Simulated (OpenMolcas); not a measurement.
# GeSiH5Cl (SMILES Cl[SiH2][GeH3]): a chain of runs, part 3 of 3

OpenMolcas 26.06. The steps go on from the part before.

## Step 6: An energy scan at MC-PDFT[tPBE](2,2)/ANO-RCC-VDZP (DKH2, RICD fitting) (run 5)

File step5.input:

```
* ClGeH5Si MC-PDFT
>>> COPY $CurrDir/step2.RasOrb $Project.RasOrb
>>> ForEach K in (1, 2, 3, 4, 5, 6, 7, 8, 9)
&gateway
coord=$CurrDir/point$K.xyz
basis=ANO-RCC-VDZP
group=NoSym
ricd
&seward
&rasscf
fileorb=$Project.RasOrb
spin=1
nactel=2 0 0
inactive=33
ras2=2
orblisting=Nothing
&mcpdft
ksdft=T:PBE
>>> EndDo
```

Run with:

```bash
$ export MOLCAS_MEM=1860
$ pymolcas step5.input > step5.log
```

The program printed:

```text
--- Start Module: gateway ---

                                              &GATEWAY

                       available to each process: 1.9 GB of memory, 1 thread

++    Symmetry information:
      ---------------------

                    Character Table for C1

                             E
                    a        1  x, y, xy, Rz, z, xz, Ry, yz, Rx, I
--

++    Basis set information:
      ----------------------

      Basis set label: CL.ANO-RCC...4S3P1D.

      Electronic valence basis set:
      ------------------
      Associated Effective Charge  17.000000 au
      Associated Actual Charge     17.000000 au
      Nuclear Model: Point charge

      Shell  nPrim  nBasis  Cartesian Spherical Contaminant
         s      17       4        X
         p      12       3        X
         d       5       1                 X

      Basis set label: SI.ANO-RCC...4S3P1D.

      Electronic valence basis set:
      ------------------
      Associated Effective Charge  14.000000 au
      Associated Actual Charge     14.000000 au
      Nuclear Model: Point charge

      Shell  nPrim  nBasis  Cartesian Spherical Contaminant
         s      17       4        X
         p      12       3        X
         d       5       1                 X

      Basis set label: GE.ANO-RCC...5S4P2D.

      Electronic valence basis set:
      ------------------
      Associated Effective Charge  32.000000 au
      Associated Actual Charge     32.000000 au
      Nuclear Model: Point charge

      Shell  nPrim  nBasis  Cartesian Spherical Contaminant
         s      20       5        X
         p      17       4        X
         d      11       2                 X

      Basis set label: H.ANO-RCC...2S1P.

      Electronic valence basis set:
      ------------------
      Associated Effective Charge   1.000000 au
      Associated Actual Charge      1.000000 au
      Nuclear Model: Point charge

      Shell  nPrim  nBasis  Cartesian Spherical Contaminant
         s       8       2        X
         p       4       1        X
--

++    Molecular structure info:
      -------------------------

                    ************************************************
                    **** Cartesian Coordinates / bohr, angstrom ****
                    ************************************************

     Center  Label                x              y              z                     x              y              z
        1      CL1             -4.358111       2.147653      -0.819576             -2.306213       1.136489      -0.433701
        2      SI2             -0.812607       0.986227      -1.946420             -0.430013       0.521889      -1.030001
        3      GE3              1.068805      -1.403898       1.359845              0.565587      -0.742911       0.719599
[... 4 lines of this table left out ...]
        8      H8              -0.567887      -3.724671       1.959833             -0.300513      -1.971011       1.037099

                    ***************************************
                    *    InterNuclear Distances / bohr    *
                    ***************************************

               1 CL1           2 SI2           3 GE3           4 H4            5 H5            6 H6
    1 CL1      0.000000
    2 SI2      3.897343        0.000000
    3 GE3      6.842135        4.492638        0.000000
    4 H4       5.250408        2.524674        5.905953        0.000000
    5 H5       5.451936        2.804657        6.107097        4.343239        0.000000
    6 H6       7.530667        6.124926        2.902637        8.176855        7.017937        0.000000
    7 H7       9.317488        6.126006        2.907003        6.914470        7.059216        4.727926
    8 H8       7.521642        6.124644        2.902539        6.888426        8.419974        4.729154

               7 H7            8 H8
    7 H7       0.000000
    8 H8       4.727852        0.000000

                    *******************************************
                    *    InterNuclear Distances / angstrom    *
                    *******************************************

               1 CL1           2 SI2           3 GE3           4 H4            5 H5            6 H6
    1 CL1      0.000000
    2 SI2      2.062385        0.000000
    3 GE3      3.620702        2.377402        0.000000
    4 H4       2.778396        1.336000        3.125296        0.000000
    5 H5       2.885040        1.484161        3.231737        2.298343        0.000000
    6 H6       3.985057        3.241171        1.536009        4.327005        3.713732        0.000000
    7 H7       4.930602        3.241743        1.538320        3.658980        3.735576        2.501911
    8 H8       3.980282        3.241022        1.535957        3.645198        4.455658        2.502560

               7 H7            8 H8
    7 H7       0.000000
    8 H8       2.501872        0.000000

                    **************************************
                    *    Valence Bond Angles / degree    *
                    **************************************
                          Atom centers                 Phi
                      4 H4       2 SI2      5 H5       109.06
                      6 H6       3 GE3      7 H7       108.94
                      6 H6       3 GE3      8 H8       109.10
                      7 H7       3 GE3      8 H8       108.94
--

            Nuclear Potential Energy            315.78027414 au

--- Stop Module: gateway /rc=_RC_ALL_IS_WELL_ ---
--- Module gateway spent 3 seconds ---

--- Start Module: seward ---

                                              &SEWARD

[... 135 lines left out ...]
      Convergence after 10 iterations
[... 12 lines left out ...]
      conf/sym  11     Coeff  Weight
[... 14 lines left out ...]
      RASSCF energy for state  1                  -2850.45729542
[... 42 lines left out ...]
      Dipole Moment (debye):
[... 127 lines left out ...]
      Wave function energy weight                0.00
[... 267 lines left out ...]
      Nuclear repulsion energy =  314.90896859
[... 90 lines left out ...]
      printout of CI-coefficients larger than  0.05 for root  1
[... 9 lines left out ...]
      *                                                    Final results                                                     *
[... 19 lines left out ...]
::    RASSCF root number  1 Total energy:  -2850.46832897
[... 101 lines left out ...]
      Spin density orbitals for root   1 are written to the SPDORB.1 file
[... 117 lines left out ...]
      Total MCPDFT energy for state   1                                 -2852.86765671
[... 284 lines left out ...]
      Convergence after  9 iterations
[... 12 lines left out ...]
      conf/sym  11     Coeff  Weight
[... 14 lines left out ...]
      RASSCF energy for state  1                  -2850.46386644
[... 42 lines left out ...]
      Dipole Moment (debye):
[... 127 lines left out ...]
      Wave function energy weight                0.00
[... 266 lines left out ...]
      Nuclear repulsion energy =  313.16805923
[... 90 lines left out ...]
      printout of CI-coefficients larger than  0.05 for root  1
[... 9 lines left out ...]
      *                                                    Final results                                                     *
[... 19 lines left out ...]
::    RASSCF root number  1 Total energy:  -2850.44396467
[... 101 lines left out ...]
      Spin density orbitals for root   1 are written to the SPDORB.1 file
[... 117 lines left out ...]
      Total MCPDFT energy for state   1                                 -2852.84303460
[... 284 lines left out ...]
      Convergence after 10 iterations
[... 12 lines left out ...]
      conf/sym  11     Coeff  Weight
[... 14 lines left out ...]
      RASSCF energy for state  1                  -2850.41151677
[... 42 lines left out ...]
      Dipole Moment (debye):
[... 128 lines left out ...]
      Wave function energy weight                0.00
[... 266 lines left out ...]
      Nuclear repulsion energy =  310.97569218
[... 90 lines left out ...]
      printout of CI-coefficients larger than  0.05 for root  1
[... 9 lines left out ...]
      *                                                    Final results                                                     *
[... 19 lines left out ...]
::    RASSCF root number  1 Total energy:  -2850.37711609
[... 101 lines left out ...]
      Spin density orbitals for root   1 are written to the SPDORB.1 file
[... 117 lines left out ...]
      Total MCPDFT energy for state   1                                 -2852.77260054
[... 284 lines left out ...]
      Convergence after 11 iterations
[... 12 lines left out ...]
      conf/sym  11     Coeff  Weight
[... 14 lines left out ...]
      RASSCF energy for state  1                  -2850.35158219
[... 42 lines left out ...]
      Dipole Moment (debye):
[... 127 lines left out ...]
      Wave function energy weight                0.00
[... 266 lines left out ...]
      Nuclear repulsion energy =  308.79190692
[... 90 lines left out ...]
      printout of CI-coefficients larger than  0.05 for root  1
[... 9 lines left out ...]
      *                                                    Final results                                                     *
[... 19 lines left out ...]
::    RASSCF root number  1 Total energy:  -2850.33815267
[... 101 lines left out ...]
      Spin density orbitals for root   1 are written to the SPDORB.1 file
[... 117 lines left out ...]
      Total MCPDFT energy for state   1                                 -2852.72654352
[... 284 lines left out ...]
      Convergence after  8 iterations
[... 12 lines left out ...]
      conf/sym  11     Coeff  Weight
[... 14 lines left out ...]
      RASSCF energy for state  1                  -2850.33430110
[... 42 lines left out ...]
      Dipole Moment (debye):
[... 44 lines left out ...]
      NBO located      0.902 non-bonded electrons on atom SI2
      NBO located      1.001 non-bonded electrons on atom SI2
      NBO located      0.999 non-bonded electrons on atom SI2
      NBO located      1.000 non-bonded electrons on atom SI2
      NBO located      1.000 non-bonded electrons on atom SI2
      NBO located      0.999 non-bonded electrons on atom SI2
      NBO located      1.009 non-bonded electrons on atom GE3
      NBO located      1.003 non-bonded electrons on atom GE3
      NBO located      1.003 non-bonded electrons on atom GE3
      NBO located      0.998 non-bonded electrons on atom GE3
      NBO located      0.998 non-bonded electrons on atom GE3
      NBO located      0.998 non-bonded electrons on atom GE3
      NBO located      1.001 non-bonded electrons on atom GE3
      NBO located      1.000 non-bonded electrons on atom GE3
      NBO located      1.000 non-bonded electrons on atom GE3
      NBO located      1.000 non-bonded electrons on atom GE3
      NBO located      1.000 non-bonded electrons on atom GE3
      NBO located      1.000 non-bonded electrons on atom GE3
      NBO located      1.000 non-bonded electrons on atom GE3
      NBO located      1.000 non-bonded electrons on atom GE3
      The remaining    8.936 electrons are to be considered as diffuse
--

--

      Average orbitals are written to the RASORB file
      Natural orbitals for root   1 are written to the RASORB.1 file
      Spin density orbitals for root   1 are written to the SPDORB.1 file

--- Stop Module: rasscf /rc=_RC_ALL_IS_WELL_ ---
--- Module rasscf spent 3 seconds ---

--- Start Module: mcpdft ---

                                              &MCPDFT

                       available to each process: 1.9 GB of memory, 1 thread

 ###############################################################################
 ###    WARNING: Deprecation warning: KSDF should be replaced                ###
 ###    with FUNC keyword                                                    ###
 ###############################################################################

++    Wave function specifications:
      -----------------------------

      Number of closed shell electrons          66
      Number of electrons in active shells       2
      Max number of holes in RAS1 space          0
      Max nr of electrons in RAS3 space          0
      Number of inactive orbitals               33
      Number of active orbitals                  2
      Number of secondary orbitals              53
      Spin quantum number                      0.0
      State symmetry                             1
      Number of CSFs                             3
      Number of RASSCF root(s) available         1
--

++    Orbital specifications:
      -----------------------

      Symmetry species                           1
                                                 a
      Frozen orbitals                            0
      Inactive orbitals                         33
      Active orbitals                            2
      RAS1 orbitals                              0
      RAS2 orbitals                              2
      RAS3 orbitals                              0
      Secondary orbitals                        53
      Deleted orbitals                           0
      Number of basis functions                 88
--

++    MCPDFT specifications:
      ----------------------

      Cholesky decomposition                     On
      Type of calculation                        MC-PDFT
      On-Top Functional                          T:PBE
      Exchange scaling factor                    1.00
      Correlation scaling factor                 1.00
      Wave function energy weight                0.00
--

      Numerical integration parameters
      --------------------------------
      Radial quadrature type:                         MHL
      Size of radial grid:                            75
      Lebedev angular grid:                           29
      Angular grid pruned with the crowding factor:  3.00E+00
                                 and fading factor:  6.00E+00
      Screening threshold for integral computation:   1.00E-11
      Radial quadrature accuracy:                     1.00E-25
      Maximum batch size:                             128
      AO values are stored on disk

++    DFT functional specifications:
      ------------------------------
      Using Libxc version: 6.2.2
      Please cite the following reference:
      S. Lehtola, C. Steigemann, M. J.T. Oliveira, and M. A.L. Marques.,  SoftwareX 7, 1–5 (2018) doi:10.1016/j.softx.2017.11.002

      * Perdew, Burke & Ernzerhof
        - J. P. Perdew, K. Burke, and M. Ernzerhof.,  Phys. Rev. Lett. 77, 3865 (1996) doi:10.1103/PhysRevLett.77.3865
        - J. P. Perdew, K. Burke, and M. Ernzerhof.,  Phys. Rev. Lett. 78, 1396 (1997) doi:10.1103/PhysRevLett.78.1396
      * Perdew, Burke & Ernzerhof
        - J. P. Perdew, K. Burke, and M. Ernzerhof.,  Phys. Rev. Lett. 77, 3865 (1996) doi:10.1103/PhysRevLett.77.3865
        - J. P. Perdew, K. Burke, and M. Ernzerhof.,  Phys. Rev. Lett. 78, 1396 (1997) doi:10.1103/PhysRevLett.78.1396
--
   File JOBOLD not found -- use JOBIPH.
      The MO-coefficients are taken from the file:
      JOBIPH
 Reference MC-SCF energies taken from JOBIPH

++    MC-PDFT RESULTS, STATE 0001
      ---------------------------

      MCSCF reference energy                                            -2850.33430109

      Integrated total density:                                                 68.000
      Integrated alpha density before functional transformation:                34.000
      Integrated  beta density before functional transformation:                34.000
      Integrated alpha density  after functional transformation:                34.981
      Integrated  beta density  after functional transformation:                33.019
      Integrated alpha tau     before functional transformation:                 0.000
      Integrated  beta tau     before functional transformation:                 0.000
      Integrated alpha tau      after functional transformation:                 0.000
      Integrated  beta tau      after functional transformation:                 0.000
      NOTE:
      Densities after transformation are intermediate quantities
      and should not be interpreted as real spin densities

      Exchange energy scaling factor                                          1.000000
      Correlation energy scaling factor                                       1.000000

      Integrated alpha exchange energy                                      -64.375605
      Integrated beta  exchange energy                                      -63.706095
      Integrated  correlation   energy                                       -2.833330

      Nuclear Repulsion energy                                            307.54788076
      CASSCF contribution energy                                        -2721.80761070
      On-top energy                                                      -130.91502983

      Total MCPDFT energy for state   1                                 -2852.72264053
--

::    MCPDFT root number  1 Total energy:  -2852.72264053

--- Stop Module: mcpdft /rc=_RC_ALL_IS_WELL_ ---
--- Module mcpdft spent 1 second ---

>>> END FOREACH

.##################.
.# Happy landing! #.
.##################.

    Timing: Wall=107.15 User=93.22 System=13.73
```

Wall time 1.8 min (1 thread of Arm Neoverse V1, shared host); peak memory 0.25 GiB.

The scan, from its lowest point:

| H4–Si2 (Å) | energy (kJ/mol) |
| --- | --- |
| 1.336 | 28.3 |
| 1.484 | 0.0 |
| 1.632 | 11.9 |
| 1.855 | 64.6 |
| 2.152 | 152.4 |
| 2.523 | 249.6 |
| 2.968 | 327.4 |
| 3.562 | 370.5 |
| 4.452 | 380.7 |

## Step 7: What came out

The summary covers parts 1 to 3.

```
                                                         quantity           value
                               run 1, HF/ANO-RCC-MB: total energy  -2850.26001 Eh
                              run 1, HF/ANO-RCC-MB: dipole moment          2.42 D
                                run 1, HF/ANO-RCC-MB: HOMO energy       -11.61 eV
                                run 1, HF/ANO-RCC-MB: LUMO energy         3.44 eV
                              run 1, HF/ANO-RCC-MB: HOMO–LUMO gap        15.04 eV
                    run 2, CASSCF(2,2)/ANO-RCC-VDZP: total energy  -2850.46833 Eh
  run 2, CASSCF(2,2)/ANO-RCC-VDZP: dipole moment (CASSCF density)          1.53 D
       run 3, CASPT2(2,2)/ANO-RCC-VDZP: lowest energy of the scan  -2850.98136 Eh
    run 4, SC-NEVPT2(2,2)/ANO-RCC-VDZP: lowest energy of the scan  -2850.97645 Eh
run 5, MC-PDFT[tPBE](2,2)/ANO-RCC-VDZP: lowest energy of the scan  -2852.86766 Eh
```

Mulliken charges (run 1, HF/ANO-RCC-MB) run from -0.34 on Cl1 to +0.35 on Si2; they depend strongly on the basis.
